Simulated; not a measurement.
# EuGaPt (Pnma): melt, quench and glass, part 4 of 4

What does a liquid and a glass of the formula of EuGaPt (Pnma) look like? Random packing, a short run at 2040 K, a quench and a relaxation.

DFT PBEsol, scalar-relativistic, plane waves, PAW. The steps go on from the part before.

### Step 16. The glass on a finer mesh

input.yaml

```yaml
crystal:
  lattice:
    - [7.3059879928, 0.0, 0.0]
    - [0.0, 7.3059879928, 0.0]
    - [0.0, 0.0, 7.3059879928]
  atoms:
    - { symbol: Eu, position: [0.0809925611, 0.4595897221, 0.6356711538], spin: 7.24 }
    - { symbol: Eu, position: [0.5889082223, 0.9693463501, 0.6410945446], spin: 7.3 }
    - { symbol: Eu, position: [0.6172605205, 0.496906536, 0.134512047], spin: 7.27 }
    - { symbol: Eu, position: [0.6993426736, 1.00629137, 0.1607911593], spin: 7.35 }
    - { symbol: Eu, position: [1.0728967013, 0.949450676, 0.6414885436], spin: 7.42 }
    - { symbol: Eu, position: [0.1155128597, 0.5963860951, 0.1598266111], spin: 7.42 }
    - { symbol: Ga, position: [0.7216282437, 0.3173166477, 0.4803256324] }
    - { symbol: Ga, position: [0.4223867067, 0.6284678237, 0.4736075356] }
    - { symbol: Ga, position: [0.0794111435, 0.1849823655, 0.997568398] }
    - { symbol: Ga, position: [0.2911102518, 0.9761129133, 0.2967401496] }
    - { symbol: Ga, position: [0.4127539605, 0.2825900518, 0.8395699219] }
    - { symbol: Ga, position: [0.7163621507, 0.5961470308, 0.7607694701] }
    - { symbol: Pt, position: [0.7819772043, 0.6749029186, 0.4336771091] }
    - { symbol: Pt, position: [1.0118158065, 0.2016372495, 0.3308568412] }
    - { symbol: Pt, position: [0.7810976833, 0.2570316121, 0.8392193386] }
    - { symbol: Pt, position: [0.3309249735, -0.0449079936, 0.9578827844] }
    - { symbol: Pt, position: [0.3849484425, 0.2805613066, 0.4186954099] }
    - { symbol: Pt, position: [0.3742677993, 0.6251207685, 0.8294988425] }
basis:
  ecutwfc: 420
kpoints:
  mp_grid: { grid: [2, 2, 2] }
hamiltonian:
  xc: pbesol
scf:
  occupations: { method: gaussian, width: 0.05 }
  lower_state_search: "off"
  n_extra_bands: 126
output:
  forces: true
  stress: true
  eigenvalues: true
  populations: true
  dos: { projected: true, de: 0.05 }
  bader: true
magnetization:
  spin_polarized: true
checkpoint:
  read: start.run
  write: ck
  compress: false
  write_wavefunctions: false
  write_every: 100000
```

The run starts from a saved state of the same cell, the folder start.run.

Run with:

```sh
$ dft run input.yaml --threads 8 --pin off --max-ram 14336MiB --backend cpu --events-out ev --progress --plain --runs-dir out
```

What it wrote:

```text
Warning: checkpoint.read: spin seed differs: saved 295342e95a2b…, current 741f59362b49…; the loaded state replaces the seed-built initial guess (but the starting_ns of a DFT+U solve that opens without the state's occupation matrices), so the run may converge into the producing seed's basin, or, where the symmetry group that follows from this deck's starting moments and starting_ns does not hold the saved magnetisation, lose that magnetisation at its first build. Where atoms have moved since the state was saved, this difference can also decide whether moments are moved with them. A self-consistent run of this deck without the state starts from its starting moments and, under a DFT+U term, its starting_ns
Warning: RAYON_NUM_THREADS=8 ignored (pool sized by the plan → 8); use --threads N
Eu: projections on atomic orbitals take those of the free atom [Kr 4d10] 4f7 5s2 5p6 5d0 6s2, of charge +0.00 (hamiltonian.pseudopotentials.projection_atoms); the dataset's partial waves leave at most 1.0e-3 of an orbital's norm unspanned inside its sphere
scf.n_extra_bands = 126 over 144 filled bands (N_el = 288.0): the run solves 270 bands
Engine: dft, aarch64-unknown-linux-gnu
Pseudopotentials: kind: paw
Pseudopotential: Eu, paw, valence charge 17, recommended cutoff 420 eV (normal), Eu.paw
Pseudopotential: Ga, paw, valence charge 13, recommended cutoff 420 eV (normal), Ga.paw
Pseudopotential: Pt, paw, valence charge 18, recommended cutoff 420 eV (normal), Pt.paw
Functional definition: PBEsol
  exchange = pbesol_x
  correlation = pbesol_c
Crystal: 18 atoms, lattice volume = 389.975 Å³
Basis set: ecut = 420 eV, 7689 PW (Γ), exchange–correlation on 100×100×100 points (8 copies of the dense FFT grid, shifted against one another)
Bands: 270, of which v1, the nominal top of the filled ones, is band 144 counted from 1 (143 counted from 0)
Symmetry: 1 space group operations
Space group: P1 (ITA 1), of the structure as read, at distance tolerance 7.3e-5 Å
Magnetic group: BNS 1.1 (UNI 1), of the structure as read, at distance tolerance 7.3e-5 Å
k-points: 8
Non-local potential: Eu, projectors of the file, l = 0: 3, l = 1: 2, l = 2: 2, l = 3: 3
Non-local potential: Ga, projectors of the file, l = 0: 2, l = 1: 2, l = 2: 3, l = 3: 1
Non-local potential: Pt, projectors of the file, l = 0: 3, l = 1: 2, l = 2: 2, l = 3: 1
PAW form: soft (Blöchl's): semilocal exchange-correlation on the pseudo side does not see the compensation charge
PAW frozen core: Eu, regenerated for the run's functional, and the local potential with it (the file was generated under x = pbe(κ = 0.804, μ = 0.2195149727645171), c = pbe(β = 0.06672455060314922))
PAW frozen core: Ga, regenerated for the run's functional, and the local potential with it (the file was generated under x = pbe(κ = 0.804, μ = 0.2195149727645171), c = pbe(β = 0.06672455060314922))
PAW frozen core: Pt, regenerated for the run's functional, and the local potential with it (the file was generated under x = pbe(κ = 0.804, μ = 0.2195149727645171), c = pbe(β = 0.06672455060314922))
PAW one-centre angular grid: Eu, 590 points (default); XC on 64 Gauss nodes
PAW one-centre angular grid: Ga, 590 points (default); XC on 64 Gauss nodes
PAW one-centre angular grid: Pt, 590 points (default); XC on 64 Gauss nodes
Initial density: read from a saved state, or passed on in memory by an earlier SCF of this step, an earlier step, the calling program or the single point that the run made first
Stability of the state it starts from, as read at its close in the collinear treatment: not read negative (Ritz values of 1 − χ₀K, real part plus size of imaginary part, from 0.96 to 1.1, by its mixing steps under no symmetry); its run was given moments
Starting moments: Σ|m| = 44 μB on 6 of 18 sites; this step starts from the density that it was given
Initial wavefunctions: pseudopotential atomic-orbital guess
Functional: x = pbesol(κ = 0.804, μ = 0.12345679012345678), c = pbesol(β = 0.046)
iter 1 solved again at ethr=2.27e-4 eV; its pass at ethr=3.10e-3 eV (dr2=6.54e-1 eV) is discarded
SCF iter   1: F=—  HF=-148761.547809 eV  |F-HF|=—  |Δ(HF+E_count)|=         —  Δρ=8.50e-3 (↑8.50e-3 ↓5.40e-3)  dr2=6.55e-1  dr2_m=6.36e-2  M=42.103 μB ∫|m|=42.584 μB  β_m=0.30  ethr=2.27e-4  ⟨swp⟩=6.7  Hψ=23889  notcnv=0
preconditioner: auto → Kerker (q_TF=auto, 2.594 Å⁻¹)  [metal: Δε(μ)=0.022 eV  Ē_g=16.762 eV  σ=0.050 eV  W_gap=0.25  n_scr=122 (ndim 8)  ℏωp=28.4 eV  f_vac=0.011  D(μ)=18.26/eV (n_scr^D=170)]
spin=Collinear: Kerker preconditioning applied to the charge; magnetization (m = ρ↑ − ρ↓) channel mixes plain (no charge-response kernel on spin).
SCF iter   2: F=—  HF=-148761.556686 eV  |F-HF|=—  |Δ(HF+E_count)|=   8.88e-3  Δρ=1.69e-2 (↑1.69e-2 ↓4.00e-3)  dr2=1.29e0  dr2_m=2.55e-1  M=41.920 μB ∫|m|=42.405 μB  β_m=0.16  ethr=2.27e-4  ⟨swp⟩=2.9  Hψ=6936  notcnv=0  defer=98  recentre
SCF iter   3: F=—  HF=-148761.530816 eV  |F-HF|=—  |Δ(HF+E_count)|=   2.59e-2  Δρ=8.36e-3 (↑8.36e-3 ↓4.28e-3)  dr2=5.47e-1  dr2_m=6.32e-2  M=42.135 μB ∫|m|=42.615 μB  β_m=0.06  ethr=2.27e-4  ⟨swp⟩=2.5  Hψ=6714  notcnv=0  defer=196
SCF iter   4: F=—  HF=-148761.510957 eV  |F-HF|=—  |Δ(HF+E_count)|=   1.99e-2  Δρ=4.42e-3 (↑4.42e-3 ↓3.68e-3)  dr2=2.44e-1  dr2_m=1.80e-2  M=42.119 μB ∫|m|=42.599 μB  β_m=0.05  ethr=1.90e-4  ⟨swp⟩=2.0  Hψ=4968  notcnv=0  defer=229
SCF iter   5: F=—  HF=-148761.500673 eV  |F-HF|=—  |Δ(HF+E_count)|=   1.03e-2  Δρ=2.89e-3 (↑2.89e-3 ↓2.83e-3)  dr2=1.26e-1  dr2_m=8.22e-3  M=42.063 μB ∫|m|=42.545 μB  β_m=0.10  ethr=8.46e-5  ⟨swp⟩=1.7  Hψ=4144  notcnv=0  defer=230
SCF iter   6: F=—  HF=-148761.494035 eV  |F-HF|=—  |Δ(HF+E_count)|=   6.64e-3  Δρ=2.09e-3 (↑2.09e-3 ↓1.32e-3)  dr2=4.81e-2  dr2_m=3.56e-3  M=42.006 μB ∫|m|=42.491 μB  β_m=0.31  ethr=4.37e-5  ⟨swp⟩=2.5  Hψ=5366  notcnv=0  defer=230
SCF iter   7: F=—  HF=-148761.493001 eV  |F-HF|=—  |Δ(HF+E_count)|=   1.03e-3  Δρ=2.83e-3 (↑2.83e-3 ↓7.94e-4)  dr2=4.27e-2  dr2_m=7.27e-3  M=42.130 μB ∫|m|=42.621 μB  β_m=0.28  ethr=1.67e-5  ⟨swp⟩=2.0  Hψ=4650  notcnv=0  defer=299
SCF iter   8: F=—  HF=-148761.492464 eV  |F-HF|=—  |Δ(HF+E_count)|=   5.38e-4  Δρ=3.73e-3 (↑3.73e-3 ↓4.49e-4)  dr2=6.44e-2  dr2_m=1.25e-2  M=42.109 μB ∫|m|=42.605 μB  β_m=0.30  ethr=1.48e-5  ⟨swp⟩=2.2  Hψ=4051  notcnv=0  defer=299
SCF iter   9: F=—  HF=-148761.489836 eV  |F-HF|=—  |Δ(HF+E_count)|=   2.63e-3  Δρ=1.68e-3 (↑1.68e-3 ↓3.50e-4)  dr2=1.41e-2  dr2_m=2.49e-3  M=42.056 μB ∫|m|=42.553 μB  β_m=0.26  ethr=1.48e-5  ⟨swp⟩=2.2  Hψ=4136  notcnv=0  defer=322
[... 15 lines left out ...]
SCF iter  25: F=—  HF=-148761.487674 eV  |F-HF|=—  |Δ(HF+E_count)|=   6.69e-8  Δρ=1.41e-5 (↑1.41e-5 ↓4.80e-6)  dr2=1.54e-6  dr2_m=1.53e-7  M=42.030 μB ∫|m|=42.528 μB  β_m=0.27  ethr=4.71e-10  ⟨swp⟩=1.4  Hψ=3471  notcnv=0  defer=806
SCF iter  26: F=—  HF=-148761.487674 eV  |F-HF|=—  |Δ(HF+E_count)|=   3.59e-8  Δρ=7.04e-6 (↑7.04e-6 ↓3.09e-6)  dr2=5.14e-7  dr2_m=4.61e-8  M=42.030 μB ∫|m|=42.528 μB  β_m=0.31  ethr=4.71e-10  ⟨swp⟩=1.5  Hψ=3450  notcnv=0  defer=806
SCF iter  27: F=—  HF=-148761.487674 eV  |F-HF|=—  |Δ(HF+E_count)|=   9.81e-9  Δρ=1.33e-5 (↑1.33e-5 ↓2.60e-6)  dr2=9.71e-7  dr2_m=1.57e-7  M=42.031 μB ∫|m|=42.528 μB  β_m=0.24  ethr=1.78e-10  ⟨swp⟩=1.6  Hψ=3686  notcnv=0  defer=806
SCF iter  28: F=—  HF=-148761.487674 eV  |F-HF|=—  |Δ(HF+E_count)|=   3.48e-8  Δρ=6.36e-6 (↑6.36e-6 ↓2.31e-6)  dr2=2.89e-7  dr2_m=3.74e-8  M=42.030 μB ∫|m|=42.528 μB  β_m=0.33  ethr=1.78e-10  ⟨swp⟩=1.4  Hψ=3423  notcnv=0  defer=806
SCF iter  29: F=—  HF=-148761.487674 eV  |F-HF|=—  |Δ(HF+E_count)|=  2.33e-10  Δρ=7.10e-6 (↑7.10e-6 ↓1.72e-6)  dr2=2.72e-7  dr2_m=4.60e-8  M=42.030 μB ∫|m|=42.528 μB  β_m=0.36  ethr=1.01e-10  ⟨swp⟩=1.6  Hψ=3486  notcnv=0  defer=806
SCF iter  30: F=—  HF=-148761.487674 eV  |F-HF|=—  |Δ(HF+E_count)|=   8.44e-9  Δρ=6.09e-6 (↑6.09e-6 ↓1.22e-6)  dr2=2.12e-7  dr2_m=3.30e-8  M=42.030 μB ∫|m|=42.528 μB  β_m=0.30  ethr=9.46e-11  ⟨swp⟩=1.6  Hψ=3684  notcnv=0  defer=806
SCF iter  31: F=—  HF=-148761.487674 eV  |F-HF|=—  |Δ(HF+E_count)|=   1.63e-9  Δρ=6.39e-6 (↑6.39e-6 ↓1.10e-6)  dr2=2.02e-7  dr2_m=3.73e-8  M=42.030 μB ∫|m|=42.528 μB  β_m=0.23  ethr=7.38e-11  ⟨swp⟩=1.6  Hψ=3626  notcnv=0  defer=806
iter 32 met the thresholds in force, and the SCF goes on: an eigenvalue changes by 0.65 meV, over its tolerance of 0.50 meV (output.eigenvalues, Limitations)
SCF iter  32: F=-148761.487674 eV  HF=-148761.487674 eV  |F-HF|=3.98e-8  |Δ(HF+E_count)|=   4.57e-9  Δρ=2.87e-6 (↑2.87e-6 ↓9.92e-7)  dr2=5.68e-8  dr2_m=6.59e-9  M=42.030 μB ∫|m|=42.528 μB  β_m=0.23  ethr=3.47e-11  ⟨swp⟩=7.8  Hψ=19808  notcnv=0
SCF iter  33: F=-148761.487674 eV  HF=-148761.487674 eV  |F-HF|=1.26e-8  |Δ(HF+E_count)|=   2.42e-9  Δρ=1.86e-6 (↑1.86e-6 ↓4.43e-7)  dr2=1.59e-8  dr2_m=3.39e-9  M=42.030 μB ∫|m|=42.528 μB  ethr=1.97e-11  ⟨swp⟩=2.1  Hψ=9292  notcnv=0
SCF 1 converged in 33 iterations: F = -148761.487674 eV  dr2 = 1.59e-8
SCF converged after 33 iterations
an eigenvalue changed by more than its tolerance at an iteration that met the thresholds in force, so the SCF went on 1 time: the last check found none over its tolerance
Magnetization: 42.0304 μB (165.0152 up, 122.9848 down)
Absolute magnetization: 42.5359 μB (∫|ρ↑−ρ↓|, with the PAW one-centre terms)
Spin contamination: 0.2453 ħ² per cell (⟨S²⟩ above its minimum at these occupations)
Per-site moments (μB) at R_I (Å): [(6.584532463161917, 1.1710156840004697), (6.615499154869671, 1.2015374633325842), (6.626588669667588, 1.1606306321541373), (6.692054509105648, 1.2231464430321377), (6.706584012059612, 1.2197973648508051), (6.740711592992234, 1.2675415422179088), (0.01361546897011225, 1.0374488999789837), (0.008358821503014754, 1.067452279973917), (0.011889558347430629, 1.0261161402618157), (0.006172133169864847, 1.0280607731557199), (0.008666739607408465, 1.0392305848499999), (0.01791357652702648, 1.0330390424036282), (-0.041144664684327446, 1.0330390424036282), (-0.023035738855432836, 1.0261161402618157), (-0.019130732589438215, 1.0407437841646456), (-0.024386611187067104, 1.0301960384015696), (-0.009603221480017118, 1.0280607731557199), (-0.03401912935100592, 1.0392305848499999)]
Free energy (F): -148761.487674 eV
Harris-Foulkes:  -148761.487674 eV  (|F-HF|=1.26e-8)
Internal energy: -148761.466854 eV  (E = F + TS)
E sigma→0 (E₀):  -148761.477264 eV
Entropy (-TS):   -0.020820 eV (-1.157 meV/atom)
Fermi energy:    14.083052 eV
--- Per-component energies (eV) ---
  E_band       = -1403.869157
  E_kinetic    = 6684.849612
  E_local      = -35363.696221  (includes V_loc(G=0)·N_el)
  E_nonlocal   = 6560.469814
  E_hartree    = 14815.327085
  E_xc         = -3055.591846
  E_vxc        = -3411.338243  (∫ρ·V_xc dr)
  E_paw        = -105280.566041  (= ΣΔE_a)
  E_vpaw       = -5504.811170  (= ΣTr[D̂ρ^β])
  E_aug_tail   = 0.000434  (compensation charges beyond the density's cutoff)
  E_ewald      = -33132.680432
  E_core_change = 10.420741  (= ΣΔE_core)
  E_smearing   = -0.020820  (= −TS)
  E_closure    = -0.000000  (closes the sum)
  Σ components = -148761.487674   (vs F -148761.487674, Δ=0.00e0)
--- Forces (eV/Å), atoms counted from 1 ---
  atom   1  Eu    -0.04410763    -0.32469823    -0.08081125
  atom   2  Eu    -0.45601808    -0.28817141    -0.05161295
  atom   3  Eu    -0.30946484    -0.31054680    -0.18912706
  atom   4  Eu     0.14658273    -0.27222492    -0.16028944
  atom   5  Eu    -0.24134804    -0.29364801     0.12870684
  atom   6  Eu    -0.04397523     0.24233540    -0.06253225
  atom   7  Ga     0.23908744     0.09478821     0.43154822
  atom   8  Ga     0.00995826     0.06781660     0.24453792
  atom   9  Ga    -0.22081156    -0.03701054     0.21870538
  atom  10  Ga    -0.00229835     0.05742334    -0.29678134
  atom  11  Ga     0.22522152    -0.07926202    -0.22312543
  atom  12  Ga     0.07554138    -0.03122153     0.05297977
  atom  13  Pt     0.37752337     0.45801068     0.02240678
  atom  14  Pt    -0.13539724     0.27776770     0.01298315
  atom  15  Pt     0.18870342     0.05305372    -0.02390528
  atom  16  Pt    -0.10350623     0.39509960     0.25773508
  atom  17  Pt     0.12629304    -0.06374837    -0.24028702
  atom  18  Pt     0.16802734     0.05425427    -0.04113764
  max |Σ_I F_I| component: 1.77e-5 eV/Å
--- Stress (GPa, compression-positive) ---
        0.139956       0.717661      -0.370109
        0.717661       0.751242       1.620698
       -0.370109       1.620697       1.224536
  P = ⅓ Tr σ = 0.7052 GPa (7.052 kbar)
--- Band table (eV; the first three rows and the last of 16) ---
  k-point 0 ↑: bands = ["-84.4634", "-84.4060", "-84.3725", "-84.3230", "-84.3174", "-84.2834", "-38.7373", "-38.7293", "-38.6240", "-38.6185", "-38.6094", "-38.6059", "-38.6045", "-38.5793", "-38.5697", "-38.5655", "-38.5333", "-38.5247", "-38.5008", "-38.4815", "-38.4644", "-38.4615", "-38.4140", "-38.3531", "-27.1762", "-27.1487", "-27.1101", "-27.0566", "-26.9872", "-26.9527", "-6.1507", "-6.1401", "-6.1153", "-6.0939", "-6.0803", "-6.0310", "-5.9917", "-5.9268", "-5.9176", "-5.8790", "-5.8662", "-5.8401", "-5.7312", "-5.6988", "-5.6708", "-5.6523", "-5.6446", "-5.6316", "-0.8263", "-0.7912", "-0.7732", "-0.7665", "-0.7552", "-0.7463", "-0.7365", "-0.7329", "-0.7265", "-0.7180", "-0.7061", "-0.7043", "-0.6882", "-0.6712", "-0.6687", "-0.6641", "-0.6411", "-0.6191", "-0.6079", "-0.5988", "-0.5952", "-0.5886", "-0.5745", "-0.5640", "-0.5543", "-0.5432", "-0.5309", "-0.5153", "-0.5030", "-0.4777", "4.5746", "6.0758", "6.7357", "7.1556", "7.7897", "8.1194", "9.0830", "9.2708", "9.3839", "9.5093", "9.6668", "9.7189", "9.9054", "9.9365", "10.0292", "10.1377", "10.2395", "10.2774", "10.3216", "10.3587", "10.3973", "10.5406", "10.5608", "10.6426", "10.6996", "10.7768", "10.8442", "10.8762", "10.9256", "10.9355", "10.9657", "11.0181", "11.2562", "11.3199", "11.3750", "11.4217", "11.5946", "11.6565", "11.7735", "12.1404", "12.2299", "12.3673", "12.5183", "12.7272", "13.1097", "13.4545", "13.5386", "13.5791", "13.6288", "13.6415", "13.6751", "13.6781", "13.6813", "13.6907", "13.6964", "13.7042", "13.7059", "13.7143", "13.7147", "13.7368", "13.7407", "13.7445", "13.7449", "13.7588", "13.7607", "13.7644", "13.7755", "13.7768", "13.7824", "13.7908", "13.8033", "13.8058", "13.8064", "13.8129", "13.8149", "13.8216", "13.8227", "13.8290", "13.8348", "13.8359", "13.8484", "13.8530", "13.8717", "13.8738", "13.8834", "13.9130", "13.9805", "14.1618", "14.3723", "14.4704", "14.5868", "14.6541", "14.8874", "14.9144", "15.4682", "15.5601", "15.7700", "15.9357", "16.0789", "16.4049", "16.5342", "16.6260", "16.7198", "16.9005", "16.9986", "17.1143", "17.2767", "17.4091", "17.6650", "17.8306", "17.8851", "17.9947", "18.0909", "18.3391", "18.4810", "18.9524", "19.0177", "19.3794", "19.7409", "19.8722", "20.0771", "20.1214", "20.2878", "20.5347", "20.5830", "20.7782", "20.8546", "21.0855", "21.2911", "21.3371", "21.6068", "21.6511", "21.8816", "21.9407", "22.1721", "22.3885", "22.5706", "22.7083", "22.9009", "23.2079", "23.3531", "23.5799", "23.7277", "23.7819", "23.9767", "24.2777", "24.4006", "24.5784", "24.6218", "24.7578", "24.9682", "25.0350", "25.1803", "25.3694", "25.4672", "25.7811", "25.8578", "25.9550", "26.2522", "26.3945", "26.4602", "26.8769", "26.9713", "27.1304", "27.2768", "27.3639", "27.4337", "27.5380", "27.7093", "27.9286", "28.1333", "28.2116", "28.3250", "28.5010", "28.6138", "28.8534", "29.0753", "29.2744", "29.5761", "29.6393", "29.9007", "30.1790", "30.4854", "30.5756", "31.0307", "31.0465", "31.3248", "31.4049", "31.6484", "31.7099", "32.0091", "32.1904"]
[... 3 lines left out ...]
--- Löwdin populations: 18 sites ---
  site symbol       q [e]    m [muB]
     0     Eu     17.2636     6.9463
     1     Eu     17.2284     6.9485
     2     Eu     17.1610     7.0053
     3     Eu     16.8966     6.9946
     4     Eu     16.8674     7.0148
     5     Eu     16.8207     7.0256
     6     Ga     13.2157     0.0383
     7     Ga     13.1966     0.0278
     8     Ga     13.2692     0.0394
     9     Ga     13.2968     0.0104
    10     Ga     13.1653     0.0311
    11     Ga     13.2001     0.0592
    12     Pt     17.6561    -0.0440
    13     Pt     17.6434    -0.0301
    14     Pt     17.5862    -0.0268
    15     Pt     17.6850    -0.0308
    16     Pt     17.6052    -0.0169
    17     Pt     17.6364    -0.0381
  spilling = 0.002105 (of n_electrons = 288.000000)
--- Bader charges: 18 sites ---
  site symbol  charge [e]  shift [e]    m [muB]
     0     Eu      1.1507     0.0000     6.7645
     1     Eu      1.1518     0.0000     6.7735
     2     Eu      1.1261     0.0000     6.8293
     3     Eu      1.2298     0.0000     6.8450
     4     Eu      1.2227     0.0000     6.8698
     5     Eu      1.2241     0.0000     6.8822
     6     Ga      0.2924     0.0004     0.0654
     7     Ga      0.0073     0.0004     0.0743
     8     Ga      0.2477     0.0000     0.0681
     9     Ga      0.0645     0.0001     0.0603
    10     Ga      0.2601     0.0004     0.0557
    11     Ga      0.0420     0.0002     0.1044
    12     Pt     -1.6269     0.0003     0.1769
    13     Pt     -1.2543     0.0002     0.0786
    14     Pt     -1.4696     0.0005     0.1211
    15     Pt     -1.1967     0.0001     0.0793
    16     Pt     -1.2017     0.0002     0.0822
    17     Pt     -1.2702     0.0003     0.0997
  estimated error of the sums over rays = 8.7e-4 e
```

Run time: 65 s. Hardware: 8 threads of Arm Neoverse V2, shared host; peak memory 3.7 GiB.

Read off: volume 21.665 Å³/atom, pressure 0.71 GPa, no gap, spin moments in the atoms' spheres Eu 6.58, 6.62, 6.63, 6.69, 6.71, 6.74 μB.

The density of states, summed over windows 1 eV wide (Fermi level at zero):

```csv
from,to,up,down,Eu 4f,Pt 5d,Eu 5d,Ga 4p,Ga 4s
-7,-6,2.70,2.92,0.02,1.31,0.74,0.51,2.38
-6,-5,1.00,0.89,0.01,0.69,0.21,0.39,0.12
-5,-4,7.93,6.63,0.08,9.03,1.29,2.35,0.24
-4,-3,15.81,15.30,0.30,24.38,2.30,2.21,0.24
-3,-2,7.74,9.24,0.24,12.61,1.34,1.16,0.38
-2,-1,4.22,3.35,0.44,3.01,1.25,1.44,0.50
-1,0,44.22,3.57,39.51,1.71,2.82,2.36,0.32
0,1,6.93,5.35,1.43,1.50,4.55,3.17,0.39
1,2,5.10,4.42,0.30,1.00,4.89,1.88,0.37
2,3,6.05,5.02,0.45,0.87,6.54,1.55,0.34
3,4,6.52,11.72,5.07,0.85,7.97,1.78,0.57
4,5,5.75,39.16,34.01,0.68,6.34,1.41,0.70
5,6,5.61,7.17,1.31,0.41,5.93,1.94,0.97
```

### Step 17. Results

The summary covers parts 1 to 4.

```
                                quantity                                     value
                          liquid: length                         114 steps of 3 fs
liquid: temperature, first and last step                           1927 and 2202 K
        liquid: temperature, second half          mean 2068 K, from 1474 to 2721 K
   liquid: potential energy, second half  +197 meV/atom from this run's first step
                          quench: length                          95 steps of 3 fs
quench: temperature, first and last step                            1927 and 432 K
        quench: temperature, second half            mean 930 K, from 432 to 1481 K
   quench: potential energy, second half   -78 meV/atom from this run's first step
                      glass over crystal                             +248 meV/atom
            volume of glass over crystal                                     1.084
      gap on the mesh, glass and crystal                none (metal), none (metal)
```

In words: Liquid: Against a set 2040 K the second half averages 2068 K with a spread of 260 K (in equilibrium 18 atoms would scatter by about 393 K, over a far longer run). Over the second half Ga atoms stand 0.4 Å (root mean square) from where they began, and the farthest move is 0.8 Å. No element travels much more than 1 Å, so the liquid hasn't yet diffused. Quench: Under a schedule from 2040 to 300 K over 285 fs, the atoms average 511 K over the last tenth of the run. Such a rate, of order 10^16 K/s, is far beyond any furnace or quench, and the atoms lag the set-point. Over the second half Ga atoms stand 0.6 Å (root mean square) from where they began, and the farthest move is 1.2 Å. The glass lies 248 meV/atom above the crystal at +8.4 % in volume. It was relaxed at the zone centre and read on a 2×2×2 mesh, where it is no exact minimum (largest force component 0.46 eV/Å), and it is one small sample. The runs last under a picosecond at the zone centre alone, so the structures keep a memory of the random packing. No Hubbard term acts on the 4f shell of Eu, so its valence, moment and levels hold for this functional alone. The electronic state reached may lie above the lowest one, which would shift these energies. Spin–orbit coupling is left out.
